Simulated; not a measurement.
# SrAgB: one candidate of a structure search

The task: take a trial cell of SrAgB to zero force and stress.

Method: DFT PBE, scalar-relativistic, plane waves, PAW.

**1. The starting structure**

It takes space group Pmmn (No. 59, orthorhombic). Conventional cell: a = 3.358 Å, b = 3.927 Å, c = 8.594 Å, α = 90.00°, β = 90.00°, γ = 90.00°. Sr (site symmetry mm2) is surrounded by 2 Ag at 2.60 Å. Ag (site symmetry mm2) is surrounded by 4 B at 2.00 to 2.01 Å. B (site symmetry mm2) is surrounded by 4 Ag at 2.00 to 2.01 Å.

Structure file:

```
CELL_PARAMETERS angstrom
3.35837 0.00000 0.00000
0.00000 3.92729 0.00000
0.00000 0.00000 8.59365
ATOMIC_POSITIONS crystal
Sr 0.50000 0.50000 0.68187
Sr 0.00000 0.00000 0.31813
Ag 0.00000 0.50000 0.91243
Ag 0.50000 0.00000 0.08757
B 0.00000 0.00000 0.96014
B 0.50000 0.50000 0.03986
```

A structure generator made this guess: species swapped into a database cell of TiBrN (Pmmn, No. 59), with Ag on the Ti sites, Sr on the Br sites and B on the N sites. Lengths come from tabulated atomic sizes and are only a guess.

**2. A first look at the guess**

Contents of input.yaml:

```yaml
crystal:
  lattice:
    - [3.35837284, 0.0, 0.0]
    - [0.0, 3.92729419, 0.0]
    - [0.0, 0.0, 8.59364992]
  atoms:
    - { symbol: Sr, position: [0.5, 0.5, 0.68187271] }
    - { symbol: Sr, position: [0.0, 0.0, 0.31812729] }
    - { symbol: Ag, position: [0.0, 0.5, 0.91242515] }
    - { symbol: Ag, position: [0.5, 0.0, 0.08757485] }
    - { symbol: B, position: [0.0, 0.0, 0.96013539] }
    - { symbol: B, position: [0.5, 0.5, 0.03986461] }
basis:
  ecutwfc: 420
kpoints:
  mp_grid: { grid: [6, 4, 2] }
hamiltonian:
  xc: pbe
scf:
  occupations: { method: gaussian, width: 0.1 }
  lower_state_search: "off"
output:
  forces: true
  stress: true
  eigenvalues: true
```

Run with:

```bash
dft run input.yaml --threads 1 --pin off --max-ram 2560MiB --backend cpu --events-out ev --progress --plain --runs-dir out
```

Log, shortened:

```text
Warning: RAYON_NUM_THREADS=1 ignored (pool sized by the plan → 1); use --threads N
[...]
Pseudopotentials: kind: paw
Pseudopotential: Sr, paw, valence charge 10, recommended cutoff 420 eV (normal), Sr.paw
Pseudopotential: Ag, paw, valence charge 19, recommended cutoff 420 eV (normal), Ag.paw
Pseudopotential: B, paw, valence charge 3, recommended cutoff 420 eV (normal), B.paw
Functional definition: PBE
[...]
Crystal: 6 atoms, lattice volume = 113.344 Å³
Basis set: ecut = 420 eV, 2227 PW (Γ), exchange–correlation on 48×54×120 points (8 copies of the dense FFT grid, shifted against one another)
Bands: 39, of which v1, the nominal top of the filled ones, is band 32 counted from 1 (31 counted from 0)
Symmetry: 8 space group operations
[...]
SCF converged after 8 iterations
Free energy (F): -22571.545130 eV
[...]
E sigma→0 (E₀):  -22571.534839 eV
Entropy (-TS):   -0.020583 eV (-3.431 meV/atom)
Fermi energy:    12.461494 eV
[...]
--- Forces (eV/Å), atoms counted from 1 ---
  atom   1  Sr     0.00000000    -0.00000000    -3.21195150
  atom   2  Sr     0.00000000     0.00000000     3.21195150
  atom   3  Ag     0.00000000    -0.00000000    -0.42199436
  atom   4  Ag     0.00000000     0.00000000     0.42199436
  atom   5  B      0.00000000    -0.00000000    -2.18122247
  atom   6  B      0.00000000     0.00000000     2.18122247
[...]
--- Stress (GPa, compression-positive) ---
       54.742262       0.000000      -0.000000
        0.000000      28.904320       0.000000
       -0.000000       0.000000      34.740433
  P = ⅓ Tr σ = 39.4623 GPa (394.623 kbar)
--- Band table (eV; the first three rows and the last of 24) ---
[...]
```

Run time: 5.8 s. Hardware: 1 thread of Intel Xeon Platinum 8259CL at 2.50GHz (Skylake/Cascade Lake), shared host; peak memory 0.46 GiB.

The probe gives pressure 39.5 GPa, largest force 3.21 eV/Å, gap on this mesh none (metal). A cheap, loose relaxation comes first.

(Continued in part 2 of 3.)
